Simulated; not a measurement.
# B2W: relaxation and properties, part 3 of 3

This session takes B2W and sets out to relax cell and atoms.

DFT PBE, scalar-relativistic, plane waves, PAW. The steps go on from the part before.

## Step 4: Full relaxation

File input.yaml:

```yaml
crystal:
  lattice:
    - [3.0164264032, 0.0, 0.0]
    - [-1.5082132016, 2.6123018938, 0.0]
    - [0.0, 0.0, 14.0695935539]
  atoms:
    - { symbol: B, position: [0.3333333333, 0.6666666667, 0.9770915999] }
    - { symbol: B, position: [0.6666666667, 0.3333333333, 0.4770915999] }
    - { symbol: B, position: [0.3333333333, 0.6666666667, 0.5229084001] }
    - { symbol: B, position: [0.6666666667, 0.3333333333, 0.0229084001] }
    - { symbol: B, position: [0.3333333333, 0.6666666667, 0.75] }
    - { symbol: B, position: [0.6666666667, 0.3333333333, 0.25] }
    - { symbol: B, position: [0.0, 0.0, 0.25] }
    - { symbol: B, position: [0.0, 0.0, 0.75] }
    - { symbol: W, position: [0.3333333333, 0.6666666667, 0.135109194] }
    - { symbol: W, position: [0.6666666667, 0.3333333333, 0.635109194] }
    - { symbol: W, position: [0.3333333333, 0.6666666667, 0.364890806] }
    - { symbol: W, position: [0.6666666667, 0.3333333333, 0.864890806] }
basis:
  ecutwfc: 420
kpoints:
  mp_grid: { grid: [15, 15, 4] }
hamiltonian:
  xc: pbe
scf:
  occupations: { method: gaussian, width: 0.1 }
output:
  forces: true
  stress: true
  eigenvalues: true
  write_density: true
  write_potential: true
  elf: true
  volumetric_format: npy
relax:
  adjacent_minimum: "off"
  f_tol: 0.005
  max_steps: 80
  cell: { stress_tol: 0.05 }
```

On the command line:

```sh
dft run input.yaml --threads 2 --pin off --max-ram 5120MiB --backend cpu --events-out ev --progress --plain --runs-dir out
```

Output:

```text
Warning: RAYON_NUM_THREADS=2 ignored (pool sized by the plan → 2); use --threads N
Engine: dft, aarch64-unknown-linux-gnu
Pseudopotentials: kind: paw
Pseudopotential: B, paw, valence charge 3, recommended cutoff 420 eV (normal), B.paw
Pseudopotential: W, paw, valence charge 14, recommended cutoff 420 eV (normal), W.paw
Functional definition: PBE
  parameter kappa = 0.804
  parameter beta = 0.06672455060314922
  exchange = pbe_x(kappa = kappa, mu = beta*pi^2/3)
  correlation = pbe_c(beta = beta)
Crystal: 12 atoms, lattice volume = 110.866 Å³
Basis set: ecut = 420 eV, 2123 PW (Γ), exchange–correlation on 48×48×192 points (8 copies of the dense FFT grid, shifted against one another)
Bands: 52, of which v1, the nominal top of the filled ones, is band 40 counted from 1 (39 counted from 0)
Symmetry: 24 space group operations
Space group: P63/mmc (ITA 194), of the structure as read, at distance tolerance 4.8e-5 Å
k-points: 81 of 900
Non-local potential: B, projectors of the file, l = 0: 2, l = 1: 2, l = 2: 1
Non-local potential: W, projectors of the file, l = 0: 3, l = 1: 2, l = 2: 2, l = 3: 1
PAW form: soft (Blöchl's): semilocal exchange-correlation on the pseudo side does not see the compensation charge
PAW one-centre angular grid: B, 110 points (default); XC on 64 Gauss nodes
PAW one-centre angular grid: W, 590 points (default); XC on 64 Gauss nodes
Initial density: superposition of atomic densities (neutral atoms: chi_scale 0, normalization atom), corrected by the library's trained network
Initial wavefunctions: pseudopotential atomic-orbital guess
Functional: x = pbe(κ = 0.804, μ = 0.2195149727645171), c = pbe(β = 0.06672455060314922)
SCF iter   1: F=—  HF=-42790.711111 eV  |F-HF|=—  |Δ(HF+E_count)|=         —  Δρ=7.45e-3  dr2=1.77e-1  ethr=1.77e-3  ⟨swp⟩=6.1  Hψ=17277  notcnv=0  defer=1
preconditioner: auto → Kerker (q_TF=auto, 2.584 Å⁻¹)  [metal: Δε(μ)=0.012 eV  Ē_g=8.610 eV  σ=0.100 eV  W_gap=0.07  n_scr=40 (ndim 8)  ℏωp=24.4 eV  f_vac=0.000  D(μ)=2.13/eV (n_scr^D=8)]
SCF iter   2: F=—  HF=-42790.693994 eV  |F-HF|=—  |Δ(HF+E_count)|=   1.71e-2  Δρ=4.46e-3  dr2=7.72e-2  ethr=2.21e-4  ⟨swp⟩=1.0  Hψ=4862  notcnv=0  defer=1
SCF iter   3: F=—  HF=-42790.681316 eV  |F-HF|=—  |Δ(HF+E_count)|=   1.27e-2  Δρ=6.67e-4  dr2=1.93e-3  ethr=9.65e-5  ⟨swp⟩=2.0  Hψ=5386  notcnv=0  defer=1
SCF iter   4: F=—  HF=-42790.681058 eV  |F-HF|=—  |Δ(HF+E_count)|=   2.58e-4  Δρ=1.62e-4  dr2=4.00e-5  ethr=2.41e-6  ⟨swp⟩=2.0  Hψ=5443  notcnv=0  defer=1
SCF iter   5: F=—  HF=-42790.681011 eV  |F-HF|=—  |Δ(HF+E_count)|=   4.68e-5  Δρ=4.06e-5  dr2=4.61e-6  ethr=4.99e-8  ⟨swp⟩=2.2  Hψ=5833  notcnv=0  defer=9
SCF iter   6: F=—  HF=-42790.681011 eV  |F-HF|=—  |Δ(HF+E_count)|=   4.49e-7  Δρ=1.20e-5  dr2=1.86e-7  ethr=5.76e-9  ⟨swp⟩=2.0  Hψ=5436  notcnv=0  defer=12
SCF iter   7: F=-42790.681011 eV  HF=-42790.681011 eV  |F-HF|=1.40e-9  |Δ(HF+E_count)|=   2.43e-8  Δρ=1.75e-6  dr2=2.52e-9  ethr=1.25e-10  ⟨swp⟩=14.3  Hψ=28823  notcnv=0
SCF 1 converged in 7 iterations: F = -42790.681011 eV  dr2 = 2.52e-9
relax step   1: F+E_penalty+E_count = -42790.68101054 eV  Δ(F+E_penalty+E_count) = +0.000e0 eV  max|allowed force component| = 1.618e-2 eV/Å  Δτ_max = 0.0000 Å  P = -0.149 GPa  Ω = 110.866 Å³  (7 SCF iters, dr2 threshold 1.00e-7 eV, accepted)
Crystal: 12 atoms, lattice volume = 110.802 Å³
Initial density: handed on by an earlier stage of this run
Initial wavefunctions: those handed on with the density
iter 1 solved again at ethr=5.14e-8 eV; its pass at ethr=3.10e-3 eV (dr2=4.11e-5 eV) is discarded
SCF iter   1: F=—  HF=-42790.681320 eV  |F-HF|=—  |Δ(HF+E_count)|=         —  Δρ=2.36e-4  dr2=5.68e-5  ethr=5.14e-8  ⟨swp⟩=3.0  Hψ=19071  notcnv=0
preconditioner: auto → Kerker (q_TF=auto, 2.584 Å⁻¹)  [metal: Δε(μ)=0.026 eV  Ē_g=8.640 eV  σ=0.100 eV  W_gap=0.15  n_scr=40 (ndim 8)  ℏωp=24.4 eV  f_vac=0.000  D(μ)=2.09/eV (n_scr^D=8)]
SCF iter   2: F=—  HF=-42790.681266 eV  |F-HF|=—  |Δ(HF+E_count)|=   5.44e-5  Δρ=1.36e-4  dr2=2.05e-5  ethr=5.14e-8  ⟨swp⟩=1.0  Hψ=4212  notcnv=0
iter 3 did not close the SCF: its close was put off for the readings that it lacked (scf_convergence_deferred on its scf_iter line)
SCF iter   3: F=-42790.681258 eV  HF=-42790.681258 eV  |F-HF|=1.45e-7  |Δ(HF+E_count)|=   7.46e-6  Δρ=1.68e-5  dr2=3.45e-7  ethr=2.56e-8  ⟨swp⟩=2.6  Hψ=6549  notcnv=0
iter 4 did not close the SCF: its close was put off for the readings that it lacked (scf_convergence_deferred on its scf_iter line)
SCF iter   4: F=-42790.681258 eV  HF=-42790.681258 eV  |F-HF|=3.87e-9  |Δ(HF+E_count)|=   9.25e-8  Δρ=3.34e-6  dr2=1.30e-8  ethr=4.31e-10  ⟨swp⟩=2.0  Hψ=5983  notcnv=0
iter 5 did not close the SCF: its close was put off for the readings that it lacked (scf_convergence_deferred on its scf_iter line)
SCF iter   5: F=-42790.681258 eV  HF=-42790.681258 eV  |F-HF|=9.90e-10  |Δ(HF+E_count)|=   2.02e-9  Δρ=9.31e-7  dr2=2.18e-9  ethr=1.62e-11  ⟨swp⟩=2.4  Hψ=6224  notcnv=0
SCF iter   6: F=-42790.681258 eV  HF=-42790.681258 eV  |F-HF|=9.46e-11  |Δ(HF+E_count)|=  5.09e-11  Δρ=1.95e-7  dr2=1.39e-10  ethr=2.72e-12  ⟨swp⟩=5.5  Hψ=22087  notcnv=0
SCF 2 converged in 6 iterations: F = -42790.681258 eV  dr2 = 1.39e-10
relax step   2: F+E_penalty+E_count = -42790.68125824 eV  Δ(F+E_penalty+E_count) = -2.477e-4 eV  max|allowed force component| = 1.412e-2 eV/Å  Δτ_max = 0.0004 Å  P = +0.094 GPa  Ω = 110.802 Å³  energy of the carried Pulay correction = +8.407e-5 eV  (6 SCF iters, dr2 threshold 9.02e-7 eV, accepted)
Crystal: 12 atoms, lattice volume = 110.826 Å³
iter 1 solved again at ethr=8.79e-9 eV; its pass at ethr=3.10e-3 eV (dr2=7.04e-6 eV) is discarded
SCF iter   1: F=—  HF=-42790.681315 eV  |F-HF|=—  |Δ(HF+E_count)|=         —  Δρ=7.52e-5  dr2=8.69e-6  ethr=8.79e-9  ⟨swp⟩=3.0  Hψ=18615  notcnv=0
preconditioner: auto → Kerker (q_TF=auto, 2.584 Å⁻¹)  [metal: Δε(μ)=0.023 eV  Ē_g=8.638 eV  σ=0.100 eV  W_gap=0.13  n_scr=40 (ndim 8)  ℏωp=24.4 eV  f_vac=0.000  D(μ)=2.09/eV (n_scr^D=8)]
SCF iter   2: F=—  HF=-42790.681272 eV  |F-HF|=—  |Δ(HF+E_count)|=   4.29e-5  Δρ=4.41e-5  dr2=3.30e-6  ethr=8.79e-9  ⟨swp⟩=1.0  Hψ=4212  notcnv=0
iter 3 did not close the SCF: its close was put off for the readings that it lacked (scf_convergence_deferred on its scf_iter line)
SCF iter   3: F=-42790.681271 eV  HF=-42790.681271 eV  |F-HF|=3.98e-8  |Δ(HF+E_count)|=   9.76e-7  Δρ=5.33e-6  dr2=5.84e-8  ethr=4.12e-9  ⟨swp⟩=2.1  Hψ=5276  notcnv=0
iter 4 did not close the SCF: its close was put off for the readings that it lacked (scf_convergence_deferred on its scf_iter line)
SCF iter   4: F=-42790.681271 eV  HF=-42790.681271 eV  |F-HF|=5.38e-10  |Δ(HF+E_count)|=   1.66e-8  Δρ=1.38e-6  dr2=1.56e-9  ethr=7.31e-11  ⟨swp⟩=2.0  Hψ=5913  notcnv=0
iter 5 did not close the SCF: its close was put off for the readings that it lacked (scf_convergence_deferred on its scf_iter line)
SCF iter   5: F=-42790.681271 eV  HF=-42790.681271 eV  |F-HF|=5.09e-11  |Δ(HF+E_count)|=  4.37e-11  Δρ=2.55e-7  dr2=5.32e-11  ethr=1.95e-12  ⟨swp⟩=2.0  Hψ=6031  notcnv=0
SCF iter   6: F=-42790.681271 eV  HF=-42790.681271 eV  |F-HF|=2.18e-11  |Δ(HF+E_count)|=  5.82e-11  Δρ=4.46e-8  dr2=3.15e-12  ethr=1.00e-12  ⟨swp⟩=5.0  Hψ=19324  notcnv=0
SCF 3 converged in 6 iterations: F = -42790.681271 eV  dr2 = 3.15e-12
relax step   3: F+E_penalty+E_count = -42790.68127125 eV  Δ(F+E_penalty+E_count) = -1.301e-5 eV  max|allowed force component| = 2.807e-3 eV/Å  Δτ_max = 0.0002 Å  P = +0.008 GPa  Ω = 110.826 Å³  energy of the carried Pulay correction = +5.311e-5 eV  (6 SCF iters, dr2 threshold 2.14e-7 eV, accepted)
Initial wavefunctions: pseudopotential atomic-orbital guess (no wavefunctions were taken with the density)
iter 1 solved again at ethr=4.58e-8 eV; its pass at ethr=3.10e-3 eV (dr2=3.66e-5 eV) is discarded
SCF iter   1: F=—  HF=-42790.681293 eV  |F-HF|=—  |Δ(HF+E_count)|=         —  Δρ=1.50e-5  dr2=6.05e-9  ethr=4.58e-8  ⟨swp⟩=3.9  Hψ=28974  notcnv=0
SCF iter   2: F=—  HF=-42790.681252 eV  |F-HF|=—  |Δ(HF+E_count)|=   4.11e-5  Δρ=7.63e-6  dr2=1.58e-9  ethr=7.57e-12  ⟨swp⟩=3.5  Hψ=9427  notcnv=0
iter 3 did not close the SCF: its close was put off for the readings that it lacked (scf_convergence_deferred on its scf_iter line)
SCF iter   3: F=-42790.681252 eV  HF=-42790.681252 eV  |F-HF|=3.93e-10  |Δ(HF+E_count)|=   1.37e-7  Δρ=4.53e-7  dr2=1.37e-11  ethr=1.97e-12  ⟨swp⟩=1.0  Hψ=4212  notcnv=0
iter 4 did not close the SCF: its close was put off for the readings that it lacked (scf_convergence_deferred on its scf_iter line)
SCF iter   4: F=-42790.681252 eV  HF=-42790.681252 eV  |F-HF|=3.64e-11  |Δ(HF+E_count)|=  4.00e-10  Δρ=9.04e-8  dr2=2.32e-12  ethr=1.00e-12  ⟨swp⟩=1.0  Hψ=4212  notcnv=0
iter 5 did not close the SCF: its close was put off for the readings that it lacked (scf_convergence_deferred on its scf_iter line)
SCF iter   5: F=-42790.681252 eV  HF=-42790.681252 eV  |F-HF|=0.00e0  |Δ(HF+E_count)|=  1.46e-11  Δρ=2.17e-8  dr2=3.80e-13  ethr=1.00e-12  ⟨swp⟩=1.0  Hψ=4212  notcnv=0
iter 6 did not close the SCF: its close was put off for the readings that it lacked (scf_convergence_deferred on its scf_iter line)
SCF iter   6: F=-42790.681252 eV  HF=-42790.681252 eV  |F-HF|=0.00e0  |Δ(HF+E_count)|=    0.00e0  Δρ=1.37e-8  dr2=1.22e-13  ethr=1.00e-12  ⟨swp⟩=1.0  Hψ=4212  notcnv=0
SCF iter   7: F=-42790.681252 eV  HF=-42790.681252 eV  |F-HF|=0.00e0  |Δ(HF+E_count)|=  1.46e-11  Δρ=4.97e-9  dr2=2.47e-14  ethr=1.00e-12  ⟨swp⟩=4.0  Hψ=14309  notcnv=0
SCF 4 converged in 7 iterations: F = -42790.681252 eV  dr2 = 2.47e-14
relax step   4: F+E_penalty+E_count = -42790.68125248 eV  Δ(F+E_penalty+E_count) = +1.876e-5 eV  max|allowed force component| = 2.812e-3 eV/Å  Δτ_max = 0.0000 Å  P = +0.008 GPa  Ω = 110.826 Å³  stress off target by 1.31e-2 GPa  SCF on the basis re-selected at this cell (its energy is not comparable with the rows above)  (7 SCF iters)
basis re-selected at this cell: Δ(F+E_penalty+E_count) = +1.876e-5 eV, ΔP = -0.000 GPa vs the last step (what re-selecting the basis moved, of the pressure what is left beyond the Pulay correction that the steps carried, after the strain that the cell walked since its last selection, with what the two solves' SCF thresholds leave and, on support functions, any second-order correction that the steps lacked; it is no measure of the basis error at this ecutwfc). This SCF's stress stands 1.31e-2 GPa from its target on what of the cell is left free (relax.cell.stress_tol is 5.00e-2 GPa) and its largest allowed force component is 2.81e-3 eV/Å (relax.f_tol is 5.00e-3 eV/Å): within both
SCF converged after 7 iterations
Free energy (F): -42790.681252 eV
Harris-Foulkes:  -42790.681252 eV  (|F-HF|=0.00e0)
Internal energy: -42790.670810 eV  (E = F + TS)
E sigma→0 (E₀):  -42790.676031 eV
Entropy (-TS):   -0.010443 eV (-0.870 meV/atom)
Fermi energy:    18.889590 eV
--- Per-component energies (eV) ---
  E_band       = -307.092741
  E_kinetic    = 2211.976630
  E_local      = -3172.969214  (includes V_loc(G=0)·N_el)
  E_nonlocal   = 89.473315
  E_hartree    = 1179.745838
  E_xc         = -1333.365779
  E_vxc        = -1271.768208  (∫ρ·V_xc dr)
  E_paw        = -34879.787700  (= ΣΔE_a)
  E_vpaw       = -523.296678  (= ΣTr[D̂ρ^β])
  E_aug_tail   = -0.000266  (compensation charges beyond the density's cutoff)
  E_ewald      = -6885.743634
  E_smearing   = -0.010443  (= −TS)
  E_closure    = 0.000000  (closes the sum)
  Σ components = -42790.681252   (vs F -42790.681252, Δ=0.00e0)
--- Forces (eV/Å), atoms counted from 1 ---
  atom   1  B      0.00000000    -0.00000000    -0.00281180
  atom   2  B      0.00000000     0.00000000    -0.00281180
  atom   3  B      0.00000000    -0.00000000     0.00281180
  atom   4  B      0.00000000     0.00000000     0.00281180
  atom   5  B      0.00000000     0.00000000     0.00000000
  atom   6  B     -0.00000000    -0.00000000    -0.00000000
  atom   7  B     -0.00000000     0.00000000     0.00000000
  atom   8  B     -0.00000000    -0.00000000    -0.00000000
  atom   9  W      0.00000000     0.00000000     0.00196847
  atom  10  W     -0.00000000    -0.00000000     0.00196847
  atom  11  W     -0.00000000     0.00000000    -0.00196847
  atom  12  W     -0.00000000    -0.00000000    -0.00196847
  max |Σ_I F_I| component: 1.00e-16 eV/Å
--- Stress (GPa, compression-positive) ---
        0.013091      -0.000000       0.000000
       -0.000000       0.013091      -0.000000
        0.000000      -0.000000      -0.003282
  P = ⅓ Tr σ = 0.0076 GPa (0.076 kbar)
--- Band table (eV; the first three rows and the last of 81) ---
  k-point 0: bands = ["-55.6683", "-55.6682", "-55.6643", "-55.6642", "-20.1988", "-20.1833", "-20.0693", "-20.0532", "-19.6993", "-19.6993", "-19.6983", "-19.6983", "-19.6887", "-19.6887", "-19.6876", "-19.6876", "3.6496", "3.9368", "5.8711", "6.8268", "8.7977", "10.2757", "11.9032", "13.0330", "14.4822", "14.4822", "14.5296", "14.5296", "14.8986", "15.2866", "16.4240", "16.4240", "16.5631", "16.5631", "16.9996", "16.9996", "17.0757", "17.4288", "17.4854", "17.4854", "18.2245", "18.2245", "19.3320", "19.3320", "19.6521", "19.6521", "19.7536", "19.7536", "21.3668", "21.3668", "22.5146", "22.5146"]
  k-point 1: bands = ["-55.6683", "-55.6682", "-55.6643", "-55.6642", "-20.1968", "-20.1859", "-20.0666", "-20.0554", "-19.6992", "-19.6992", "-19.6984", "-19.6984", "-19.6885", "-19.6885", "-19.6877", "-19.6877", "3.6846", "3.8856", "5.9939", "6.6522", "9.0188", "10.0204", "12.1259", "12.8937", "14.4893", "14.4893", "14.5228", "14.5228", "14.9630", "15.2340", "16.4289", "16.4289", "16.5184", "16.5184", "17.0917", "17.0917", "17.1284", "17.3772", "17.4297", "17.4297", "18.3146", "18.3146", "19.0004", "19.0004", "19.8133", "19.8133", "19.8560", "19.8560", "21.4923", "21.4923", "22.3092", "22.3092"]
  k-point 2: bands = ["-55.6682", "-55.6682", "-55.6643", "-55.6643", "-20.1916", "-20.1916", "-20.0608", "-20.0608", "-19.6988", "-19.6988", "-19.6988", "-19.6988", "-19.6881", "-19.6881", "-19.6881", "-19.6881", "3.7774", "3.7774", "6.3011", "6.3011", "9.5075", "9.5075", "12.5428", "12.5428", "14.5061", "14.5061", "14.5061", "14.5061", "15.1039", "15.1039", "16.4571", "16.4571", "16.4571", "16.4571", "17.2533", "17.2533", "17.2743", "17.2743", "17.2743", "17.2743", "18.5909", "18.5909", "18.5909", "18.5909", "19.9096", "19.9096", "19.9096", "19.9096", "21.8666", "21.8666", "21.8666", "21.8666"]
  k-point 80: bands = ["-55.6286", "-55.6286", "-55.6247", "-55.6247", "-20.0931", "-20.0931", "-20.0829", "-20.0829", "-20.0780", "-20.0780", "-20.0735", "-20.0735", "-20.0657", "-20.0657", "-19.9598", "-19.9598", "8.2181", "8.2181", "8.2263", "8.2263", "9.4442", "9.4442", "10.6434", "10.6434", "11.2234", "11.2234", "12.1382", "12.1382", "13.7707", "13.7707", "13.9234", "13.9234", "14.5978", "14.5978", "15.2217", "15.2217", "16.4152", "16.4152", "18.9051", "18.9051", "20.2359", "20.2359", "20.3517", "20.3517", "21.5522", "21.5522", "22.1103", "22.1103", "23.6726", "23.6726", "24.2949", "24.2949"]
--- Relaxed structure (3 steps of the walk, 3 accepted, 1 SCFs on fresh bases) ---
  F+E_penalty+E_count = -42790.68125248 eV   max|allowed force component| = 2.812e-3 eV/Å   (the final SCF, on the basis selected at the relaxed cell)
  cell:  # Å, volume = 110.8255 Å³
    - [3.0172776036139504, -1.2899198500632487e-33, 7.054249180033391e-35]
    - [-1.5086388018069752, 2.6130390549995144, -1.7490916577524037e-34]
    - [3.2903311907772917e-34, -7.520757007490953e-34, 14.056546351113404]
  atoms:
    - { symbol: B, position: [0.33333333333333326, 0.6666666666666665, 0.9770657505131378] }
    - { symbol: B, position: [0.6666666666666666, 0.33333333333333326, 0.4770657505131379] }
    - { symbol: B, position: [0.33333333333333326, 0.6666666666666665, 0.522934249486862] }
    - { symbol: B, position: [0.6666666666666666, 0.33333333333333326, 0.022934249486862037] }
    - { symbol: B, position: [0.33333333333333326, 0.6666666666666665, 0.7499999999999999] }
    - { symbol: B, position: [0.6666666666666666, 0.33333333333333326, 0.24999999999999997] }
    - { symbol: B, position: [5.340924995497048e-34, 4.095855393861689e-34, 0.24999999999999997] }
    - { symbol: B, position: [-3.6305230870043938e-34, -4.136813947800305e-34, 0.7499999999999999] }
    - { symbol: W, position: [0.33333333333333326, 0.6666666666666665, 0.1351121796957873] }
    - { symbol: W, position: [0.6666666666666666, 0.33333333333333326, 0.6351121796957873] }
    - { symbol: W, position: [0.33333333333333326, 0.6666666666666665, 0.3648878203042126] }
    - { symbol: W, position: [0.6666666666666666, 0.33333333333333326, 0.8648878203042125] }
```

Run time: 48 s. Hardware: 2 threads of Arm Neoverse V2, shared host; peak memory 0.65 GiB.

The steps of the relaxation:

```csv
step,E - E(step 1) (eV/cell),largest force component (eV/Å),pressure (GPa),volume (Å³)
1,0.0000,0.0162,-0.15,110.87
2,-0.0002,0.0141,0.09,110.80
3,-0.0003,0.0028,0.01,110.83
4,-0.0002,0.0028,0.01,110.83
```

Step 1 is the start. Step 4 repeats the geometry before it on a plane-wave basis chosen anew for that cell, so its energy need not be comparable with the rows above.

|  | before | after | change |
| --- | --- | --- | --- |
| a (Å) | 3.016 | 3.017 | 0.0 % |
| b (Å) | 3.016 | 3.017 | 0.0 % |
| c (Å) | 14.070 | 14.057 | -0.1 % |
| volume (Å³/atom) | 9.24 | 9.24 | 0.0 % |
| shortest distance (Å) | 1.742 | 1.742 | 0.0 % |
| space group (0.01 Å) | P6_3/mmc | P6_3/mmc | same |

The run keeps the 24 symmetry operations of the start, so it could not have lowered the symmetry.

Density in a lattice plane of the grid's cell (edges 3.02 and 14.06 Å, at 0.333 of the third edge), which holds B and W.

Ten even steps from ' ' (0.23 e/Å³) to '@' (4.87 e/Å³):
```
            
      ++@@++
      %%@@%%
        ..  
  ..        
        ..  
      %%@@%%
      ++@@++
            
            
            
            
  ..        
            
      ..  ..
            
  ..        
            
            
            
```
Columns run along the first of these edges and rows up along the second, over one cell in 6 and 20 even steps from the bottom left corner. Atoms in the plane (fractional): B at (0.67, 0.48), B at (0.67, 0.02), B at (0.67, 0.25), W at (0.67, 0.64), W at (0.67, 0.86).

ELF in the same plane.

Values, 12 rows by 6 columns:
```
0.29 0.50 0.30 0.37 0.55 0.37
0.21 0.37 0.23 0.67 0.64 0.65
0.67 0.80 0.66 0.32 0.18 0.32
0.21 0.38 0.23 0.66 0.62 0.64
0.29 0.50 0.30 0.37 0.54 0.37
0.62 0.43 0.62 0.55 0.19 0.54
0.29 0.19 0.31 0.62 0.70 0.62
0.21 0.27 0.23 0.33 0.41 0.33
0.67 0.53 0.67 0.44 0.00 0.43
0.21 0.27 0.23 0.32 0.41 0.33
0.29 0.18 0.30 0.63 0.71 0.63
0.63 0.43 0.62 0.56 0.15 0.54
```
Columns run along the first of these edges and rows up along the second, over one cell in 6 and 12 even steps from the bottom left corner. Atoms in the plane (fractional): B at (0.67, 0.48), B at (0.67, 0.02), B at (0.67, 0.25), W at (0.67, 0.64), W at (0.67, 0.86).

Both are smooth fields of the valence electrons: close to the nuclei they are not physical.

The highest ELF values outside the cores: 0.84 on the B–B line, 0.9 Å from B; 0.72 beside B, off the lines to its neighbours, 0.8 Å from B; 0.72 on the B–W line, 0.8 Å from B.

## Step 5: Results

This closing draws on all 3 parts. Changes of volume or cell count from the first structure of part 1.

```
                                                               quantity                                                                        value
                                                           relaxed cell  a = 3.017 Å, b = 3.017 Å, c = 14.057 Å, α = 90.00°, β = 90.00°, γ = 120.00°
                                                   space group (0.01 Å)                                                           P6_3/mmc (No. 194)
                                                                 volume                                                                 9.24 Å³/atom
formation energy (elements from runs with the same settings, not shown)                                                                -0.34 eV/atom
```

Relaxation raised the volume by 3.6 %. PBE usually gives cells somewhat too large. Spin-orbit coupling is left out for W.
